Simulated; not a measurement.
# Ta: biaxial against axial strain, part 3 of 3

This session takes Ta and sets out to map the energy over biaxial and axial strain.

DFT PBE, scalar-relativistic, plane waves, PAW. The steps go on from the part before.

## 23. p = 0.030, q = 0.015

input.yaml

```yaml
crystal:
  lattice:
    - [-1.7008184, 1.7008184, 1.6760492]
    - [1.7008184, -1.7008184, 1.6760492]
    - [1.7008184, 1.7008184, -1.6760492]
  atoms:
    - { symbol: Ta, position: [0.0, 0.0, 0.0] }
basis:
  ecutwfc: 420
kpoints:
  mp_grid: { grid: [20, 20, 20] }
hamiltonian:
  xc: pbe
scf:
  occupations: { method: gaussian, width: 0.15 }
output:
  forces: true
  stress: true
  eigenvalues: true
```

Command:

```
> dft run input.yaml --threads 1 --pin off --max-ram 2560MiB --backend cpu --events-out ev --progress --plain --runs-dir out
```

Standard output, cut to the lines that bear on the results:

```text
[...]
SCF converged after 6 iterations
Free energy (F): -9932.220774 eV
[...]
E sigma→0 (E₀):  -9932.212900 eV
Entropy (-TS):   -0.015747 eV (-15.747 meV/atom)
Fermi energy:    17.130851 eV
[...]
--- Forces (eV/Å), atoms counted from 1 ---
  atom   1  Ta     0.00000000     0.00000000     0.00000000
[...]
--- Stress (GPa, compression-positive) ---
      -10.674731      -0.000000      -0.000000
       -0.000000     -10.674731       0.000000
       -0.000000      -0.000000      -9.352565
  P = ⅓ Tr σ = -10.2340 GPa (-102.340 kbar)
--- Band table (eV; the first three rows and the last of 641) ---
  k-point 0: bands = ["-50.1524", "-16.1863", "-16.1863", "-16.1830", "9.5127", "17.7403", "17.9119", "17.9119", "20.7537", "20.9869", "31.3653"]
[...]
```

Wall time 4.5 s (1 thread of Intel Xeon Platinum 8488C (Sapphire Rapids), shared host); peak memory 0.44 GiB.

## 24. Point p = -0.015, q = -0.015

input.yaml: that of step 23 with these lines changed.

```diff
@@ -2,5 +2,5 @@
   lattice:
-    - [-1.7008184, 1.7008184, 1.6760492]
-    - [1.7008184, -1.7008184, 1.6760492]
-    - [1.7008184, 1.7008184, -1.6760492]
+    - [-1.6265108, 1.6265108, 1.6265108]
+    - [1.6265108, -1.6265108, 1.6265108]
+    - [1.6265108, 1.6265108, -1.6265108]
   atoms:
```

Command:

```
> dft run input.yaml --threads 1 --pin off --max-ram 2560MiB --backend cpu --events-out ev --progress --plain --runs-dir out
```

Standard output, cut to the lines that bear on the results:

```text
Warning: RAYON_NUM_THREADS=1 ignored (pool sized by the plan → 1); use --threads N
[...]
[... 3 set-up lines as earlier in the session ...]
[...]
Crystal: 1 atoms, lattice volume = 17.212 Å³
Basis set: ecut = 420 eV, 321 PW (Γ), exchange–correlation on 40×40×40 points (8 copies of the dense FFT grid, shifted against one another)
[...]
Fermi energy:    19.608835 eV
[...]
--- Forces (eV/Å), atoms counted from 1 ---
  atom   1  Ta     0.00000000    -0.00000000    -0.00000000
[...]
--- Stress (GPa, compression-positive) ---
       13.394649      -0.000000      -0.000000
       -0.000000      13.394649       0.000000
        0.000000      -0.000000      13.394649
  P = ⅓ Tr σ = 13.3946 GPa (133.946 kbar)
--- Band table (eV; the first three rows and the last of 256) ---
  k-point 0: bands = ["-47.3389", "-13.2233", "-13.2233", "-13.2233", "11.5540", "20.3527", "20.3527", "20.3527", "23.7904", "23.7904", "34.4261"]
[...]
```

Wall time 1.8 s (1 thread of Intel Xeon Platinum 8488C (Sapphire Rapids), shared host); peak memory 0.38 GiB.

## 25. Point p = -0.015, q = 0.015

input.yaml: that of step 24 with these lines changed.

```diff
@@ -2,5 +2,5 @@
   lattice:
-    - [-1.6265108, 1.6265108, 1.6265108]
-    - [1.6265108, -1.6265108, 1.6265108]
-    - [1.6265108, 1.6265108, -1.6265108]
+    - [-1.6265108, 1.6265108, 1.6760492]
+    - [1.6265108, -1.6265108, 1.6760492]
+    - [1.6265108, 1.6265108, -1.6760492]
   atoms:
```

Command:

```
> dft run input.yaml --threads 1 --pin off --max-ram 2560MiB --backend cpu --events-out ev --progress --plain --runs-dir out
```

Standard output, cut to the lines that bear on the results:

```text
[...]
SCF converged after 6 iterations
Free energy (F): -9932.243531 eV
[...]
E sigma→0 (E₀):  -9932.236293 eV
Entropy (-TS):   -0.014476 eV (-14.476 meV/atom)
Fermi energy:    18.964012 eV
[...]
--- Forces (eV/Å), atoms counted from 1 ---
  atom   1  Ta    -0.00000000     0.00000000     0.00000000
[...]
--- Stress (GPa, compression-positive) ---
        7.714124       0.000000       0.000000
        0.000000       7.714124       0.000000
       -0.000000      -0.000000       4.031538
  P = ⅓ Tr σ = 6.4866 GPa (64.866 kbar)
--- Band table (eV; the first three rows and the last of 641) ---
  k-point 0: bands = ["-48.0648", "-13.9972", "-13.9915", "-13.9915", "11.0122", "19.5858", "19.5858", "19.9660", "22.7607", "23.2855", "33.3088"]
[...]
```

Wall time 3.9 s (1 thread of Intel Xeon Platinum 8488C (Sapphire Rapids), shared host); peak memory 0.46 GiB.

## 26. Point p = 0.015, q = -0.015

input.yaml: that of step 25 with these lines changed.

```diff
@@ -2,5 +2,5 @@
   lattice:
-    - [-1.6265108, 1.6265108, 1.6760492]
-    - [1.6265108, -1.6265108, 1.6760492]
-    - [1.6265108, 1.6265108, -1.6760492]
+    - [-1.6760492, 1.6760492, 1.6265108]
+    - [1.6760492, -1.6760492, 1.6265108]
+    - [1.6760492, 1.6760492, -1.6265108]
   atoms:
```

Command:

```
> dft run input.yaml --threads 1 --pin off --max-ram 2560MiB --backend cpu --events-out ev --progress --plain --runs-dir out
```

Standard output, cut to the lines that bear on the results:

```text
Warning: RAYON_NUM_THREADS=1 ignored (pool sized by the plan → 1); use --threads N
[...]
[... 3 set-up lines as earlier in the session ...]
[...]
Crystal: 1 atoms, lattice volume = 18.276 Å³
Basis set: ecut = 420 eV, 353 PW (Γ), exchange–correlation on 40×40×40 points (8 copies of the dense FFT grid, shifted against one another)
[...]
Fermi energy:    18.333083 eV
[...]
--- Forces (eV/Å), atoms counted from 1 ---
  atom   1  Ta    -0.00000000    -0.00000000    -0.00000000
[...]
--- Stress (GPa, compression-positive) ---
       -0.859551      -0.000000       0.000000
       -0.000000      -0.859551       0.000000
        0.000000      -0.000000       2.498342
  P = ⅓ Tr σ = 0.2597 GPa (2.597 kbar)
--- Band table (eV; the first three rows and the last of 641) ---
  k-point 0: bands = ["-48.7792", "-14.7496", "-14.7496", "-14.7418", "10.4903", "18.8225", "19.2037", "19.2037", "22.0197", "22.5443", "32.7266"]
[...]
```

Wall time 4 s (1 thread of Intel Xeon Platinum 8488C (Sapphire Rapids), shared host); peak memory 0.45 GiB.

## 27. Point p = 0.015, q = 0.015

input.yaml: that of step 26 with these lines changed.

```diff
@@ -2,5 +2,5 @@
   lattice:
-    - [-1.6760492, 1.6760492, 1.6265108]
-    - [1.6760492, -1.6760492, 1.6265108]
-    - [1.6760492, 1.6760492, -1.6265108]
+    - [-1.6760492, 1.6760492, 1.6760492]
+    - [1.6760492, -1.6760492, 1.6760492]
+    - [1.6760492, 1.6760492, -1.6760492]
   atoms:
```

Command:

```
> dft run input.yaml --threads 1 --pin off --max-ram 2560MiB --backend cpu --events-out ev --progress --plain --runs-dir out
```

Standard output, cut to the lines that bear on the results:

```text
Warning: RAYON_NUM_THREADS=1 ignored (pool sized by the plan → 1); use --threads N
[...]
[... 3 set-up lines as earlier in the session ...]
[...]
Crystal: 1 atoms, lattice volume = 18.833 Å³
Basis set: ecut = 420 eV, 369 PW (Γ), exchange–correlation on 40×40×40 points (8 copies of the dense FFT grid, shifted against one another)
[...]
Fermi energy:    17.713687 eV
[...]
--- Forces (eV/Å), atoms counted from 1 ---
  atom   1  Ta     0.00000000    -0.00000000    -0.00000000
[...]
--- Stress (GPa, compression-positive) ---
       -5.419114       0.000000      -0.000000
        0.000000      -5.419114       0.000000
       -0.000000       0.000000      -5.419114
  P = ⅓ Tr σ = -5.4191 GPa (-54.191 kbar)
--- Band table (eV; the first three rows and the last of 256) ---
  k-point 0: bands = ["-49.4799", "-15.4825", "-15.4825", "-15.4825", "9.9871", "18.4467", "18.4467", "18.4467", "21.5661", "21.5661", "32.1554"]
[...]
```

It took 1.7 s on 1 thread of Intel Xeon Platinum 8488C (Sapphire Rapids), shared host; peak memory 0.38 GiB.

## 28. Results of the scan

Energy above the undisturbed cell in meV/atom; points alike by symmetry are filled in, and a dash was not computed:

```
 p \ q  -0.030  -0.015  0.000  0.015  0.030
-0.030   133.5    97.6   70.4   51.1   39.0
-0.015    66.6    40.3   22.5   12.3    9.1
 0.000    26.1     9.1    0.0   -1.7    3.2
 0.015     9.3     1.2    0.5    6.7   19.1
 0.030    13.3    14.0   21.4   35.1   54.7
```

Pressure in GPa:

| p \ q | -0.030 | -0.015 | 0.000 | 0.015 | 0.030 |
| --- | --- | --- | --- | --- | --- |
| -0.030 | 25.6 | 21.3 | 17.4 | 13.7 | 10.3 |
| -0.015 | 17.3 | 13.4 | 9.8 | 6.5 | 3.4 |
| 0.000 | 9.9 | 6.4 | 3.1 | 0.1 | -2.6 |
| 0.015 | 3.5 | 0.3 | -2.7 | -5.4 | -7.9 |
| 0.030 | -2.1 | -5.1 | -7.8 | -10.2 | -12.5 |

## 29. Outcome

This closing draws on all 3 parts.

| quantity | value |
| --- | --- |
| highest point | 133.5 meV/atom at (p, q) = (-0.030, -0.030) |
| lowest point away from the origin | -1.7 meV/atom at (0.000, 0.015) |

**Reading.** Of the points run, the lowest is (0.000, 0.015), 1.7 meV/atom below the undisturbed cell, which was taken as given and not relaxed at this level. At |p| = |q| = 0.030, points where p and q have the same sign cost 94.1 meV/atom on average, those of opposite sign 26.1: stretching in the plane is cheaper with a contraction along z. The runs treat Ta without spin-orbit coupling.
